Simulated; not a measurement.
# CH4ClNSi: single points with varied inputs, part 2 of 2

Gaussian basis; the settings change from run to run. Earlier steps stand in the parts before.

## 7. PBE-QIDH/def2-SVPD

Options: multiplicity 3.

The input, in.yaml:

```yaml
crystal:
  periodic: [false, false, false]
  atoms:
    - {symbol: Cl, position_ang: [-2.271807, 1.056221, -0.416518]}
    - {symbol: Si, position_ang: [-0.303504, 0.566040, -0.675781]}
    - {symbol: C, position_ang: [0.629234, -0.046068, 0.761771]}
    - {symbol: N, position_ang: [0.269524, -0.991899, -0.355129]}
    - {symbol: H, position_ang: [0.202864, 1.287107, -1.854180]}
    - {symbol: H, position_ang: [1.697930, 0.075482, 0.920681]}
    - {symbol: H, position_ang: [0.068373, -0.150893, 1.690658]}
    - {symbol: H, position_ang: [-0.200313, -1.853192, -0.127204]}
basis:
  gaussian: {orbitals: def2-SVPD}
magnetization: {spin_polarized: true, initial_magnetization: 2}
hamiltonian: {xc: {name: PBE-QIDH}}
output: {forces: true}
```

Started as:

```console
$ dft run in.yaml --threads 2 --pin off --events-out ev --progress --plain --max-ram 4352MiB
```

The program printed, cut to the lines that bear on the results:

```text
Functional definition: PBE-QIDH
  name "PBE-QIDH"
  cite "Brémond, Sancho-García, Pérez-Jiménez & Adamo, J. Chem. Phys. 141, 031101 (2014) doi:10.1063/1.4890314"
  cite "Perdew, Burke & Ernzerhof, Phys. Rev. Lett. 77, 3865 (1996) doi:10.1103/PhysRevLett.77.3865"
[...]
1187 factors; integrals over basis functions are off by at most 1.0e-3 eV
[...]
mean field -22956.87639104 eV, -843.6496466410 hartree, gradient 2.4e-6 eV, S^2 2.020944; 4 other end points of the search recorded, 0 dependent functions left out
12 core orbitals not correlated: weight in the atoms' cores, before any rotation towards them, 1.000 or more for the frozen orbitals, at most 0.000 for the correlated occupied ones
reference -22956.87640688 eV, -843.6496472230 hartree; 13, 11 occupied and 98, 100 virtual orbitals, 1187 factors
second order -17.12750887 eV of doubles, -0.00000000 eV of singles
[...]
Total energy: -22962.58557650 eV, -843.8594553368 hartree
Atom 0 at    -2.271807     1.056221    -0.416518 Å, force    -0.565949    -0.726364     0.199985 eV/Å
Atom 1 at    -0.303504     0.566040    -0.675781 Å, force    -1.568759     6.611225    -4.523894 eV/Å
Atom 2 at     0.629234    -0.046068     0.761771 Å, force     0.783956    -4.232050     2.192472 eV/Å
Atom 3 at     0.269524    -0.991899    -0.355129 Å, force     1.578019    -1.013293     2.322855 eV/Å
Atom 4 at     0.202864     1.287107    -1.854180 Å, force     0.049328    -0.750339    -0.251478 eV/Å
Atom 5 at     1.697930     0.075482     0.920681 Å, force     0.235687     1.015441    -0.552508 eV/Å
Atom 6 at     0.068373    -0.150893     1.690658 Å, force     0.198917    -0.664540     0.269693 eV/Å
Atom 7 at    -0.200313    -1.853192    -0.127204 Å, force    -0.711197    -0.240080     0.342875 eV/Å
Dipole moment:     0.350056    -0.738620     0.498929 e Å
```

Wall time 31 s (2 threads of Intel Xeon Platinum 8259CL at 2.50GHz, shared host); peak memory 0.79 GiB.

Largest force 8.163 eV/Å, dipole 4.60 D, ⟨S²⟩ 2.021.

## 8. RPBE/def2-TZVP

Options: unrestricted orbitals, D4 dispersion, the search for lower states set to off.

in.yaml, as its differences from that of step 7:

```diff
@@ -12,5 +12,6 @@
 basis:
-  gaussian: {orbitals: def2-SVPD}
-magnetization: {spin_polarized: true, initial_magnetization: 2}
-hamiltonian: {xc: {name: PBE-QIDH}}
+  gaussian: {orbitals: def2-TZVP}
+magnetization: {spin_polarized: true, initial_magnetization: 0}
+hamiltonian: {xc: {name: RPBE}, dispersion: d4}
+scf: {lower_state_search: off}
 output: {forces: true}
```

Same command.

The program printed, cut to the lines that bear on the results:

```text
Functional definition: RPBE
  name "RPBE"
  cite "Hammer, Hansen & Nørskov, Phys. Rev. B 59, 7413 (1999) doi:10.1103/PhysRevB.59.7413"
  cite "Perdew, Burke & Ernzerhof, Phys. Rev. Lett. 77, 3865 (1996) doi:10.1103/PhysRevLett.77.3865"
[...]
1019 factors; their error is unknown
[...]
mean field -22992.66537074 eV, -844.9648673865 hartree, gradient 9.3e-6 eV, S^2 0.000000; 0 other end points of the search recorded, 0 dependent functions left out
[...]
reference -22992.66541015 eV, -844.9648688345 hartree; 24, 24 occupied and 136, 136 virtual orbitals, 1019 factors
Total energy: -22993.30332747 eV, -844.9883118638 hartree
Atom 0 at    -2.271807     1.056221    -0.416518 Å, force    -0.395796     0.102281     0.059421 eV/Å
Atom 1 at    -0.303504     0.566040    -0.675781 Å, force    -0.092383     0.450991    -0.283479 eV/Å
Atom 2 at     0.629234    -0.046068     0.761771 Å, force     0.152727     0.121536     0.374090 eV/Å
Atom 3 at     0.269524    -0.991899    -0.355129 Å, force     0.296269    -0.461193    -0.368418 eV/Å
Atom 4 at     0.202864     1.287107    -1.854180 Å, force     0.081658     0.090403    -0.178894 eV/Å
Atom 5 at     1.697930     0.075482     0.920681 Å, force     0.283159     0.036407     0.056908 eV/Å
Atom 6 at     0.068373    -0.150893     1.690658 Å, force    -0.133746    -0.000992     0.248265 eV/Å
Atom 7 at    -0.200313    -1.853192    -0.127204 Å, force    -0.191887    -0.339432     0.092107 eV/Å
Dipole moment:     0.036295    -0.071983     0.091025 e Å
Checks for a lower state left out: stability, starts, cluster_reference, orbital_swaps, neighbouring_geometries, increment
```

Wall time 2.8 s (2 threads of Intel Xeon Platinum 8259CL at 2.50GHz, shared host).

Largest force 0.660 eV/Å, dipole 0.58 D, ⟨S²⟩ 0.000.

## 9. B2GP-PLYP/cc-pVTZ-DK

Options: the search for lower states set to light.

in.yaml, as its differences from that of step 8:

```diff
@@ -12,6 +12,5 @@
 basis:
-  gaussian: {orbitals: def2-TZVP}
-magnetization: {spin_polarized: true, initial_magnetization: 0}
-hamiltonian: {xc: {name: RPBE}, dispersion: d4}
-scf: {lower_state_search: off}
+  gaussian: {orbitals: cc-pVTZ-DK}
+hamiltonian: {xc: {name: B2GP-PLYP}}
+scf: {lower_state_search: light}
 output: {forces: true}
```

The command is unchanged.

The program printed, cut to the lines that bear on the results:

```text
Functional definition: B2GP-PLYP
  name "B2GP-PLYP"
  cite "Karton, Tarnopolsky, Lamère, Schatz & Martin, J. Phys. Chem. A 112, 12868 (2008) doi:10.1021/jp801805p"
  cite "Becke, Phys. Rev. A 38, 3098 (1988) doi:10.1103/PhysRevA.38.3098"
  cite "Lee, Yang & Parr, Phys. Rev. B 37, 785 (1988) doi:10.1103/PhysRevB.37.785"
[...]
1062 factors; integrals over basis functions are off by at most 1.2e-3 eV
[...]
mean field -23031.30814222 eV, -846.3849630454 hartree, gradient 7.8e-6 eV, S^2 0.000000; 0 other end points of the search recorded, 0 dependent functions left out
12 core orbitals not correlated: weight in the atoms' cores, before any rotation towards them, 1.000 or more for the frozen orbitals, at most 0.000 for the correlated occupied ones
reference -23031.30826104 eV, -846.3849674119 hartree; 12, 12 occupied and 160, 160 virtual orbitals, 1062 factors
second order -21.42771212 eV of doubles, -0.00000000 eV of singles
[...]
Total energy: -23039.02223741 eV, -846.6684508145 hartree
Relativity: scalar
Atom 0 at    -2.271807     1.056221    -0.416518 Å, force    -0.206831     0.063448     0.021941 eV/Å
Atom 1 at    -0.303504     0.566040    -0.675781 Å, force     0.127055     0.222152    -0.286926 eV/Å
Atom 2 at     0.629234    -0.046068     0.761771 Å, force     0.196331     0.152890     0.442996 eV/Å
Atom 3 at     0.269524    -0.991899    -0.355129 Å, force    -0.020898    -0.435486    -0.125353 eV/Å
Atom 4 at     0.202864     1.287107    -1.854180 Å, force    -0.063133    -0.072169     0.132477 eV/Å
Atom 5 at     1.697930     0.075482     0.920681 Å, force    -0.184748    -0.043799    -0.021353 eV/Å
Atom 6 at     0.068373    -0.150893     1.690658 Å, force     0.099320     0.004776    -0.149645 eV/Å
Atom 7 at    -0.200313    -1.853192    -0.127204 Å, force     0.052904     0.108190    -0.014137 eV/Å
Dipole moment:     0.048472    -0.045830     0.080713 e Å
```

Run time: 14 s. Hardware: 2 threads of Intel Xeon Platinum 8259CL at 2.50GHz, shared host; peak memory 0.59 GiB.

Largest force 0.508 eV/Å, dipole 0.50 D.

## 10. PBE/def2-mTZVPP

Options: a grid of angular degree 47.

in.yaml, as its differences from that of step 9:

```diff
@@ -12,5 +12,3 @@
 basis:
-  gaussian: {orbitals: cc-pVTZ-DK}
-hamiltonian: {xc: {name: B2GP-PLYP}}
-scf: {lower_state_search: light}
-output: {forces: true}
+  gaussian: {orbitals: def2-mTZVPP, final_grid: {core_spheres: 20, valence_spheres: 16, degree: 47}}
+hamiltonian: {xc: {name: PBE}}
```

The command is unchanged.

The program printed:

```text
Functional definition: PBE
  name "PBE"
  cite "Perdew, Burke & Ernzerhof, Phys. Rev. Lett. 77, 3865 (1996) doi:10.1103/PhysRevLett.77.3865"
  parent pbe
  parameter kappa = 0.804
  parameter beta = 0.06672455060314922
  exchange = pbe_x(kappa = kappa, mu = beta*pi^2/3)
  correlation = pbe_c(beta = beta)
1076 factors; their error is unknown
mean field evaluation 1: about -22969.4435 eV, gradient 7.5e1 eV
mean field evaluation 2: about -22886.0921 eV, gradient 1.7e2 eV
mean field evaluation 4: about -22980.9818 eV, gradient 1.9e1 eV
mean field evaluation 8: about -22981.7236 eV, gradient 2.4e-1 eV
mean field evaluation 16: about -22981.7017 eV, gradient 2.1e-4 eV
mean field -22981.70172795 eV, -844.5619609453 hartree, gradient 3.7e-5 eV, S^2 0.000000; 0 other end points of the search recorded, 0 dependent functions left out
reference -22981.70176195 eV, -844.5619621947 hartree; 24, 24 occupied and 93, 93 virtual orbitals, 1076 factors
Total energy: -22981.70176195 eV, -844.5619621947 hartree
```

Run time: 2.8 s. Hardware: 2 threads of Intel Xeon Platinum 8259CL at 2.50GHz, shared host.

## 11. The runs in one table

| level | charge | multiplicity | geometry | functions | energy (eV) | time |
| --- | --- | --- | --- | --- | --- | --- |
| BHLYP/def2-SVPD | 0 | 1 | relaxed | 123 | -22983.449 | 3.3 s |
| PBE0/pcseg-2 | 0 | 1 | relaxed | 184 | -22984.649 | 4.1 s |
| HSE06/aug-pcseg-2 | 0 | 3 | scaled | 284 | -22976.643 | 68 s |
| RPBE/aug-cc-pVTZ | 0 | 1 | relaxed, point charge | 284 | -22993.480 | 46 s |
| PBE-QIDH/def2-mTZVPP | 0 | 1 | relaxed | 117 | -22977.798 | 7 s |
| PBE-QIDH/def2-SVPD | 0 | 3 | relaxed | 123 | -22962.586 | 31 s |
| RPBE/def2-TZVP | 0 | 1 | relaxed | 160 | -22993.303 | 2.8 s |
| B2GP-PLYP/cc-pVTZ-DK | 0 | 1 | relaxed | 184 | -23039.022 | 14 s |
| PBE/def2-mTZVPP | 0 | 1 | relaxed | 117 | -22981.702 | 2.8 s |

## 12. What came out

This closing draws on all 2 parts.

```
                                         quantity                    value
                                             runs                        9
                                         quickest    RPBE/def2-TZVP, 2.8 s
                                          slowest  HSE06/aug-pcseg-2, 68 s
spread of total energies, same state and geometry                  61.2 eV
                  dipole, same state and geometry           0.50 to 0.58 D
```

In words: HSE06/aug-pcseg-2 took 25 times as long as RPBE/def2-TZVP. The jobs differ in tasks and options as well as level. The totals spread over 61 eV; they can't be compared across methods or bases. Some of these runs are scalar-relativistic and others not, which shifts the totals of all-electron atoms past neon by eV; core potentials, where a basis has them, take the core out of the total altogether. At the PBE0-D4/def2-TZVP geometry and in the same state, runs without warnings or point charges leave forces up to 0.66 eV/Å (RPBE/def2-TZVP). At that geometry and state the dipole changes by 17 % between the lowest and highest value.
